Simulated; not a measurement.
# Ag, Ag31 defect cell: relaxing cell and atoms, single point and relaxing the atoms

The task, for Ag, Ag31 defect cell: 3 runs in a chain (relaxing cell and atoms, single point and relaxing the atoms).

Computed with an electronic-structure code (DFT PBE, scalar-relativistic, plane waves, PAW, unless a step's input says otherwise).

**Measured values to compare with.**

“Chemical Reactivity of Supported ZnO Clusters: Undercoordinated Zinc and Oxygen Atoms as Active Sites”, 2020, pmc:7756222 quotes, for a bulk crystal of Ag: lattice constant a 4.0857 Å.

The runs below are set against these values where they give the same quantity.

## 1. Starting point

The structure is cubic, space group Fm-3m (No. 225). The conventional cell has a = 4.090 Å, b = 4.090 Å, c = 4.090 Å, α = 90.00°, β = 90.00°, γ = 90.00°. Ag (site symmetry m-3m) is surrounded by 12 Ag at 2.89 Å.

Coordinates:

```cif
data_structure
_symmetry_space_group_name_H-M 'Fm-3m'
_symmetry_Int_Tables_number 225
_cell_length_a 4.0900
_cell_length_b 4.0900
_cell_length_c 4.0900
_cell_angle_alpha 90.000
_cell_angle_beta 90.000
_cell_angle_gamma 90.000
_cell_volume 68.42
loop_
_atom_site_label
_atom_site_type_symbol
_atom_site_symmetry_multiplicity
_atom_site_Wyckoff_symbol
_atom_site_fract_x
_atom_site_fract_y
_atom_site_fract_z
_atom_site_occupancy
Ag1 Ag 4 a 0.00000 0.00000 0.00000 1
```

## 2. Relaxing cell and atoms: Ag, no spin

File input.yaml:

```yaml
crystal:
  lattice:
    - [0.0, 2.045, 2.045]
    - [2.045, 0.0, 2.045]
    - [2.045, 2.045, 0.0]
  atoms:
    - { symbol: Ag, position: [0.0, 0.0, 0.0] }
scf:
  occupations: { method: gaussian, width: 0.1 }
output:
  forces: true
  stress: true
  eigenvalues: true
  write_density: true
  write_potential: true
  elf: true
  volumetric_format: npy
kpoints:
  mp_grid: { grid: [34, 34, 34] }
hamiltonian:
  xc: pbe
  pseudopotentials: { kind: paw, paw: { folder: soft_1 } }
relax:
  f_tol: 0.003
  max_steps: 60
  cell: { stress_tol: 0.02 }
```

Command:

```console
$ dft run input.yaml --threads 8 --pin off --max-ram 16384MiB --backend cpu --events-out ev --progress --plain --runs-dir out
```

Standard output:

```text
Warning: RAYON_NUM_THREADS=8 ignored (pool sized by the plan → 8); use --threads N
Engine: dft, x86_64-unknown-linux-gnu
Pseudopotentials: kind: paw
Pseudopotential: Ag, paw, valence charge 19, recommended cutoff 420 eV (normal), <dir>
Functional definition: PBE
  parameter kappa = 0.804
  parameter beta = 0.06672455060314922
  exchange = pbe_x(kappa = kappa, mu = beta*pi^2/3)
  correlation = pbe_c(beta = beta)
Crystal: 1 atoms, lattice volume = 17.104 Å³
Basis set: ecut = 420 eV, 331 PW (Γ), exchange–correlation on 40×40×40 points (8 copies of the dense FFT grid, shifted against one another)
Bands: 14, of which v1, the nominal top of the filled ones, is band 10 counted from 1 (9 counted from 0)
Symmetry: 48 space group operations
Space group: Fm-3m (ITA 225), of the structure as read, at distance tolerance 2.6e-5 Å
k-points: 1059 of 39304
Non-local potential: Ag, projectors of the file, l = 0: 3, l = 1: 2, l = 2: 2, l = 3: 1
PAW form: soft (Blöchl's): semilocal exchange-correlation on the pseudo side does not see the compensation charge
PAW one-centre angular grid: Ag, 590 points (default); XC on 64 Gauss nodes
Initial density: superposition of atomic densities (chi_scale 0.1, normalization cell)
Initial wavefunctions: pseudopotential atomic-orbital guess
Functional: x = pbe(κ = 0.804, μ = 0.2195149727645171), c = pbe(β = 0.06672455060314922)
SCF iter   1: F=—  HF=-7590.848280 eV  |F-HF|=—  |Δ(HF+E_count)|=         —  Δρ=6.98e-2  dr2=8.93e-1  ethr=3.10e-3  ⟨swp⟩=4.8  Hψ=73764  notcnv=0
preconditioner: auto → none  [metal: Δε(μ)=0.033 eV  Ē_g=15.659 eV  σ=0.100 eV  W_gap=0.18  n_scr=8 (ndim 8)  ℏωp=29.8 eV  f_vac=0.000  D(μ)=0.26/eV (n_scr^D=0)  sad-step TF]
SCF iter   2: F=—  HF=-7590.634432 eV  |F-HF|=—  |Δ(HF+E_count)|=   2.14e-1  Δρ=2.50e-2  dr2=1.16e-1  ethr=3.10e-3  ⟨swp⟩=2.6  Hψ=29838  notcnv=0  defer=424
SCF iter   3: F=—  HF=-7590.604036 eV  |F-HF|=—  |Δ(HF+E_count)|=   3.04e-2  Δρ=5.88e-3  dr2=3.91e-3  ethr=6.11e-4  ⟨swp⟩=2.6  Hψ=23305  notcnv=0  defer=424
SCF iter   4: F=—  HF=-7590.604874 eV  |F-HF|=—  |Δ(HF+E_count)|=   8.38e-4  Δρ=1.38e-3  dr2=2.53e-4  ethr=2.06e-5  ⟨swp⟩=2.7  Hψ=27737  notcnv=0  defer=424
SCF iter   5: F=—  HF=-7590.604872 eV  |F-HF|=—  |Δ(HF+E_count)|=   1.99e-6  Δρ=4.04e-5  dr2=7.91e-8  ethr=1.33e-6  ⟨swp⟩=2.6  Hψ=23939  notcnv=0  defer=424
SCF iter   6: F=—  HF=-7590.604882 eV  |F-HF|=—  |Δ(HF+E_count)|=   1.05e-5  Δρ=6.49e-6  dr2=7.21e-9  ethr=4.16e-10  ⟨swp⟩=6.7  Hψ=80812  notcnv=0
SCF iter   7: F=-7590.604882 eV  HF=-7590.604882 eV  |F-HF|=0.00e0  |Δ(HF+E_count)|=  9.46e-11  Δρ=2.91e-7  dr2=1.15e-11  ethr=3.80e-11  ⟨swp⟩=4.1  Hψ=67458  notcnv=0
SCF 1 converged in 7 iterations: F = -7590.604882 eV  dr2 = 1.15e-11
relax step   1: F+E_penalty+E_count = -7590.60488245 eV  Δ(F+E_penalty+E_count) = +0.000e0 eV  max|allowed force component| = 0.000e0 eV/Å  Δτ_max = 0.0000 Å  P = +4.362 GPa  Ω = 17.104 Å³  (7 SCF iters, dr2 threshold 1.00e-7 eV, accepted)
Crystal: 1 atoms, lattice volume = 18.386 Å³
Basis set: ecut = 420 eV, 339 PW (Γ), exchange–correlation on 40×40×40 points (8 copies of the dense FFT grid, shifted against one another)
Initial density: handed on by an earlier stage of this run
Initial wavefunctions: those handed on with the density
iter 1 solved again at ethr=5.50e-5 eV; its pass at ethr=3.10e-3 eV (dr2=1.05e-2 eV) is discarded
SCF iter   1: F=—  HF=-7590.612697 eV  |F-HF|=—  |Δ(HF+E_count)|=         —  Δρ=7.09e-3  dr2=1.07e-2  ethr=5.50e-5  ⟨swp⟩=1.0  Hψ=103072  notcnv=0
preconditioner: auto → none  [metal: Δε(μ)=0.008 eV  Ē_g=15.572 eV  σ=0.100 eV  W_gap=0.04  n_scr=8 (ndim 8)  ℏωp=28.7 eV  f_vac=0.000  D(μ)=0.32/eV (n_scr^D=0)]
SCF iter   2: F=—  HF=-7590.610366 eV  |F-HF|=—  |Δ(HF+E_count)|=   2.33e-3  Δρ=4.35e-3  dr2=1.99e-3  ethr=5.50e-5  ⟨swp⟩=2.1  Hψ=21133  notcnv=0
SCF iter   3: F=—  HF=-7590.609754 eV  |F-HF|=—  |Δ(HF+E_count)|=   6.12e-4  Δρ=1.09e-3  dr2=1.20e-4  ethr=1.05e-5  ⟨swp⟩=2.3  Hψ=21751  notcnv=0
SCF iter   4: F=—  HF=-7590.609738 eV  |F-HF|=—  |Δ(HF+E_count)|=   1.59e-5  Δρ=1.02e-4  dr2=7.47e-7  ethr=6.32e-7  ⟨swp⟩=2.0  Hψ=23805  notcnv=0
SCF iter   5: F=—  HF=-7590.609737 eV  |F-HF|=—  |Δ(HF+E_count)|=   1.74e-6  Δρ=7.06e-6  dr2=2.62e-9  ethr=5.26e-10  ⟨swp⟩=8.0  Hψ=94568  notcnv=0
SCF iter   6: F=-7590.609737 eV  HF=-7590.609737 eV  |F-HF|=1.73e-11  |Δ(HF+E_count)|=   5.48e-9  Δρ=3.13e-7  dr2=1.54e-11  ethr=1.38e-11  ⟨swp⟩=4.0  Hψ=66495  notcnv=0
SCF 2 converged in 6 iterations: F = -7590.609737 eV  dr2 = 1.54e-11
relax step   2: F+E_penalty+E_count = -7590.60973664 eV  Δ(F+E_penalty+E_count) = -4.854e-3 eV  max|allowed force component| = 0.000e0 eV/Å  Δτ_max = 0.0000 Å  P = -2.443 GPa  Ω = 18.386 Å³  energy of the carried Pulay correction = -6.249e-4 eV  (6 SCF iters, dr2 threshold 1.00e-7 eV, accepted)
Crystal: 1 atoms, lattice volume = 17.904 Å³
iter 1 solved again at ethr=7.68e-6 eV; its pass at ethr=3.10e-3 eV (dr2=1.46e-3 eV) is discarded
SCF iter   1: F=—  HF=-7590.614513 eV  |F-HF|=—  |Δ(HF+E_count)|=         —  Δρ=2.60e-3  dr2=1.37e-3  ethr=7.68e-6  ⟨swp⟩=1.4  Hψ=100652  notcnv=0
preconditioner: auto → none  [metal: Δε(μ)=0.012 eV  Ē_g=15.731 eV  σ=0.100 eV  W_gap=0.07  n_scr=8 (ndim 8)  ℏωp=29.1 eV  f_vac=0.000  D(μ)=0.34/eV (n_scr^D=0)]
SCF iter   2: F=—  HF=-7590.614217 eV  |F-HF|=—  |Δ(HF+E_count)|=   2.96e-4  Δρ=1.55e-3  dr2=2.48e-4  ethr=7.23e-6  ⟨swp⟩=2.1  Hψ=21087  notcnv=0
SCF iter   3: F=—  HF=-7590.614132 eV  |F-HF|=—  |Δ(HF+E_count)|=   8.45e-5  Δρ=3.83e-4  dr2=1.39e-5  ethr=1.30e-6  ⟨swp⟩=2.3  Hψ=21746  notcnv=0
SCF iter   4: F=—  HF=-7590.614133 eV  |F-HF|=—  |Δ(HF+E_count)|=   2.76e-7  Δρ=3.27e-5  dr2=7.16e-8  ethr=5.26e-10  ⟨swp⟩=5.8  Hψ=81579  notcnv=0
SCF iter   5: F=-7590.614133 eV  HF=-7590.614133 eV  |F-HF|=4.88e-10  |Δ(HF+E_count)|=   4.80e-8  Δρ=2.49e-6  dr2=3.17e-10  ethr=3.77e-10  ⟨swp⟩=4.0  Hψ=70108  notcnv=0
the search or the solves at the SCF's close seem to have found levels that the self-consistency loop had missed (the run counts 1). By its estimate they hold under 1e-12 electrons; where the run keeps them, the occupations were computed again with them
SCF 3 converged in 5 iterations: F = -7590.614133 eV  dr2 = 3.17e-10
relax step   3: F+E_penalty+E_count = -7590.61413273 eV  Δ(F+E_penalty+E_count) = -4.396e-3 eV  max|allowed force component| = 0.000e0 eV/Å  Δτ_max = 0.0000 Å  P = -0.264 GPa  Ω = 17.904 Å³  energy of the carried Pulay correction = -3.954e-4 eV  (5 SCF iters, dr2 threshold 1.00e-7 eV, accepted)
Crystal: 1 atoms, lattice volume = 17.848 Å³
iter 1 solved again at ethr=7.07e-8 eV; its pass at ethr=3.10e-3 eV (dr2=1.34e-5 eV) is discarded
SCF iter   1: F=—  HF=-7590.614208 eV  |F-HF|=—  |Δ(HF+E_count)|=         —  Δρ=3.11e-4  dr2=1.97e-5  ethr=7.07e-8  ⟨swp⟩=2.0  Hψ=97615  notcnv=0
preconditioner: auto → none  [metal: Δε(μ)=0.006 eV  Ē_g=15.785 eV  σ=0.100 eV  W_gap=0.04  n_scr=8 (ndim 8)  ℏωp=29.2 eV  f_vac=0.000  D(μ)=0.33/eV (n_scr^D=0)]
SCF iter   2: F=—  HF=-7590.614205 eV  |F-HF|=—  |Δ(HF+E_count)|=   3.47e-6  Δρ=1.88e-4  dr2=3.59e-6  ethr=7.07e-8  ⟨swp⟩=2.2  Hψ=21929  notcnv=0
SCF iter   3: F=—  HF=-7590.614204 eV  |F-HF|=—  |Δ(HF+E_count)|=   1.12e-6  Δρ=4.72e-5  dr2=2.08e-7  ethr=1.89e-8  ⟨swp⟩=2.2  Hψ=21244  notcnv=0
SCF iter   4: F=-7590.614204 eV  HF=-7590.614204 eV  |F-HF|=6.55e-10  |Δ(HF+E_count)|=   1.68e-8  Δρ=3.86e-6  dr2=9.74e-10  ethr=5.26e-10  ⟨swp⟩=6.0  Hψ=65106  notcnv=0
SCF 4 converged in 4 iterations: F = -7590.614204 eV  dr2 = 9.74e-10
relax step   4: F+E_penalty+E_count = -7590.61420363 eV  Δ(F+E_penalty+E_count) = -7.090e-5 eV  max|allowed force component| = 0.000e0 eV/Å  Δτ_max = 0.0000 Å  P = +0.020 GPa  Ω = 17.848 Å³  energy of the carried Pulay correction = -3.680e-4 eV  (4 SCF iters, dr2 threshold 1.00e-7 eV, accepted)
Initial wavefunctions: pseudopotential atomic-orbital guess (no wavefunctions were taken with the density)
iter 1 solved again at ethr=2.35e-7 eV; its pass at ethr=3.10e-3 eV (dr2=4.47e-5 eV) is discarded
SCF iter   1: F=—  HF=-7590.614525 eV  |F-HF|=—  |Δ(HF+E_count)|=         —  Δρ=1.28e-4  dr2=3.25e-7  ethr=2.35e-7  ⟨swp⟩=2.5  Hψ=110275  notcnv=0
preconditioner: auto → none  [metal: Δε(μ)=0.007 eV  Ē_g=15.787 eV  σ=0.100 eV  W_gap=0.04  n_scr=8 (ndim 8)  ℏωp=29.2 eV  f_vac=0.000  D(μ)=0.33/eV (n_scr^D=0)]
SCF iter   2: F=—  HF=-7590.614526 eV  |F-HF|=—  |Δ(HF+E_count)|=   8.54e-7  Δρ=6.28e-5  dr2=1.43e-7  ethr=1.71e-9  ⟨swp⟩=2.0  Hψ=24063  notcnv=0
SCF iter   3: F=—  HF=-7590.614527 eV  |F-HF|=—  |Δ(HF+E_count)|=   1.21e-6  Δρ=2.91e-5  dr2=1.84e-8  ethr=7.51e-10  ⟨swp⟩=2.2  Hψ=20425  notcnv=0
SCF iter   4: F=—  HF=-7590.614527 eV  |F-HF|=—  |Δ(HF+E_count)|=   3.26e-7  Δρ=3.19e-6  dr2=2.73e-10  ethr=9.70e-11  ⟨swp⟩=2.7  Hψ=24361  notcnv=0
SCF iter   5: F=-7590.614527 eV  HF=-7590.614527 eV  |F-HF|=1.82e-12  |Δ(HF+E_count)|=   3.76e-9  Δρ=1.16e-7  dr2=5.53e-13  ethr=1.00e-12  ⟨swp⟩=3.4  Hψ=60458  notcnv=0
SCF 5 converged in 5 iterations: F = -7590.614527 eV  dr2 = 5.53e-13
relax step   5: F+E_penalty+E_count = -7590.61452721 eV  Δ(F+E_penalty+E_count) = -3.236e-4 eV  max|allowed force component| = 0.000e0 eV/Å  Δτ_max = 0.0000 Å  P = -0.000 GPa  Ω = 17.848 Å³  stress off target by 3.02e-4 GPa  SCF on the basis re-selected at this cell (its energy is not comparable with the rows above)  (5 SCF iters)
basis re-selected at this cell: Δ(F+E_penalty+E_count) = -3.236e-4 eV, ΔP = -0.020 GPa vs the last step (what re-selecting the basis moved, of the pressure what is left beyond the Pulay correction that the steps carried, after the strain that the cell walked since its last selection, with what the two solves' SCF thresholds leave and, on support functions, any second-order correction that the steps lacked; it is no measure of the basis error at this ecutwfc). This SCF's stress stands 3.02e-4 GPa from its target on what of the cell is left free (relax.cell.stress_tol is 2.00e-2 GPa) and its largest allowed force component is 0.00e0 eV/Å (relax.f_tol is 3.00e-3 eV/Å): within both
SCF converged after 5 iterations
Free energy (F): -7590.614527 eV
Harris-Foulkes:  -7590.614527 eV  (|F-HF|=1.82e-12)
Internal energy: -7590.612857 eV  (E = F + TS)
E sigma→0 (E₀):  -7590.613692 eV
Entropy (-TS):   -0.001670 eV (-1.670 meV/atom)
Fermi energy:    16.293178 eV
--- Per-component energies (eV) ---
  E_band       = -252.996166
  E_kinetic    = 467.343061
  E_local      = -2154.723011  (includes V_loc(G=0)·N_el)
  E_nonlocal   = 31.709877
  E_hartree    = 1051.914745
  E_xc         = -158.874376
  E_vxc        = -201.070147  (∫ρ·V_xc dr)
  E_paw        = -3955.380534  (= ΣΔE_a)
  E_vpaw       = -500.085850  (= ΣTr[D̂ρ^β])
  E_aug_tail   = 0.000405  (compensation charges beyond the density's cutoff)
  E_ewald      = -2872.603023
  E_smearing   = -0.001670  (= −TS)
  E_closure    = 0.000000  (closes the sum)
  Σ components = -7590.614527   (vs F -7590.614527, Δ=0.00e0)
--- Forces (eV/Å), atoms counted from 1 ---
  atom   1  Ag    -0.00000000    -0.00000000     0.00000000
  max |Σ_I F_I| component: 6.57e-32 eV/Å
--- Stress (GPa, compression-positive) ---
       -0.000302       0.000000       0.000000
       -0.000000      -0.000302      -0.000000
        0.000000      -0.000000      -0.000302
  P = ⅓ Tr σ = -0.0003 GPa (-0.003 kbar)
--- Band table (eV; the first three rows and the last of 1059) ---
  k-point 0: bands = ["-75.6156", "-39.0140", "-39.0140", "-39.0140", "8.7851", "11.6136", "11.6136", "11.6136", "12.5715", "12.5715", "32.0361", "35.3322", "35.3322", "35.3322"]
  k-point 1: bands = ["-75.6155", "-39.0152", "-39.0142", "-39.0142", "8.8115", "11.6076", "11.6208", "11.6208", "12.5687", "12.5687", "32.0415", "35.0724", "35.3405", "35.3405"]
  k-point 2: bands = ["-75.6152", "-39.0187", "-39.0147", "-39.0147", "8.8898", "11.5907", "11.6417", "11.6417", "12.5610", "12.5610", "32.0413", "34.4351", "35.3635", "35.3635"]
  k-point 1058: bands = ["-75.5974", "-39.1091", "-39.1020", "-39.0675", "10.7941", "11.2414", "11.5015", "12.5930", "13.5029", "21.6696", "22.3731", "22.9049", "24.1926", "37.8247"]
--- Relaxed structure (4 steps of the walk, 4 accepted, 1 SCFs on fresh bases) ---
  F+E_penalty+E_count = -7590.61452721 eV   max|allowed force component| = 0.000e0 eV/Å   (the final SCF, on the basis selected at the relaxed cell)
  cell:  # Å, volume = 17.8476 Å³
    - [-1.671918948293866e-34, 2.0741954275609507, 2.0741954275609507]
    - [2.0741954275609507, 1.4171503466490859e-34, 2.0741954275609507]
    - [2.0741954275609507, 2.0741954275609507, -2.197379189186224e-34]
  atoms:
    - { symbol: Ag, position: [0.0, 0.0, 0.0] }
```

It took 15 s on 8 threads of Intel Xeon Platinum 8259CL at 2.50GHz (Skylake/Cascade Lake), shared host; peak memory 0.67 GiB.

Step by step:

| step | energy from step 1 (eV/cell) | largest force component (eV/Å) | pressure (GPa) | volume (Å³) |
| --- | --- | --- | --- | --- |
| 1 | 0.0000 | 0.0000 | 4.36 | 17.10 |
| 2 | -0.0049 | 0.0000 | -2.44 | 18.39 |
| 3 | -0.0093 | 0.0000 | -0.26 | 17.90 |
| 4 | -0.0093 | 0.0000 | 0.02 | 17.85 |
| 5 | -0.0096 | 0.0000 | 0.00 | 17.85 |

Step 1 is the start. Step 5 repeats the geometry before it on a plane-wave basis chosen anew for that cell, so its energy need not be comparable with the rows above.

Lengths and angles in the start's conventional setting:

|  | before | after | change |
| --- | --- | --- | --- |
| a (Å) | 4.090 | 4.148 | +1.4 % |
| b (Å) | 4.090 | 4.148 | +1.4 % |
| c (Å) | 4.090 | 4.148 | +1.4 % |
| volume (Å³/atom) | 17.10 | 17.85 | +4.3 % |
| shortest distance (Å) | 2.892 | 2.933 | +1.4 % |
| space group (0.01 Å) | Fm-3m | Fm-3m | same |

Forces and stress were held to the start's 48 operations: a distortion of lower symmetry was not tested.

Axes a, b and c in the maps are those of this run's conventional cell (a, b, c = 4.148, 4.148, 4.148 Å).

Density in a lattice plane of the grid's cell (edges 4.15 and 4.15 Å, at 0.000 of the third edge), which holds Ag.

Values in e/Å³, 12 rows by 12 columns:
```
14.17  8.79  2.45  0.45  0.16  0.11  0.10  0.11  0.16  0.45  2.45  8.80
 3.87  2.45  0.80  0.27  0.16  0.16  0.16  0.16  0.16  0.27  0.80  2.45
 0.60  0.45  0.27  0.21  0.27  0.45  0.60  0.45  0.27  0.21  0.27  0.45
 0.16  0.16  0.16  0.27  0.80  2.45  3.87  2.45  0.80  0.27  0.16  0.16
 0.10  0.11  0.16  0.45  2.45  8.79 14.17  8.80  2.45  0.45  0.16  0.11
 0.09  0.10  0.16  0.60  3.87 14.17 23.23 14.17  3.87  0.60  0.16  0.10
 0.10  0.11  0.16  0.45  2.45  8.80 14.17  8.79  2.45  0.45  0.16  0.11
 0.16  0.16  0.16  0.27  0.80  2.45  3.87  2.45  0.80  0.27  0.16  0.16
 0.60  0.45  0.27  0.21  0.27  0.45  0.60  0.45  0.27  0.21  0.27  0.45
 3.87  2.45  0.80  0.27  0.16  0.16  0.16  0.16  0.16  0.27  0.80  2.45
14.17  8.80  2.45  0.45  0.16  0.11  0.10  0.11  0.16  0.45  2.45  8.79
23.23 14.17  3.87  0.60  0.16  0.10  0.09  0.10  0.16  0.60  3.87 14.17
```
Columns run along the first of these edges and rows up along the second, over one cell in 12 and 12 even steps from the bottom left corner. Atoms in the plane (fractional): Ag at (0.00, 0.00), Ag at (0.50, 0.50).

ELF in the same plane.

Ten even steps from ' ' (0.16) to '@' (0.88):
```
%%##**==--::..                      ..::--==**##
**++====--..                          ..--====++
====----::..                          ..::----==
--::::..                                  ..::::
....                  ......                  ..
                  ..::::--::::..                
              ..::----======----::..            
              ..--====++**++====--..            
            ..::--==**##%%##**==--::..          
            ..::==++**%%@@%%**++==::..          
            ..::--==**##%%##**==--::..          
              ..--====++**++====--..            
              ..::----======----::..            
                  ..::::--::::..                
....                  ......                  ..
--::::..                                  ..::::
====----::..                          ..::----==
**++====--..                          ..--====++
%%##**==--::..                      ..::--==**##
@@%%**++==::..                      ..::==++**%%
```
Columns run along the first of these edges and rows up along the second, over one cell in 24 and 20 even steps from the bottom left corner. Atoms in the plane (fractional): Ag at (0.00, 0.00), Ag at (0.50, 0.50).

Both are smooth fields of the valence electrons: close to the nuclei they are not physical.

[end of part 1 of 2]
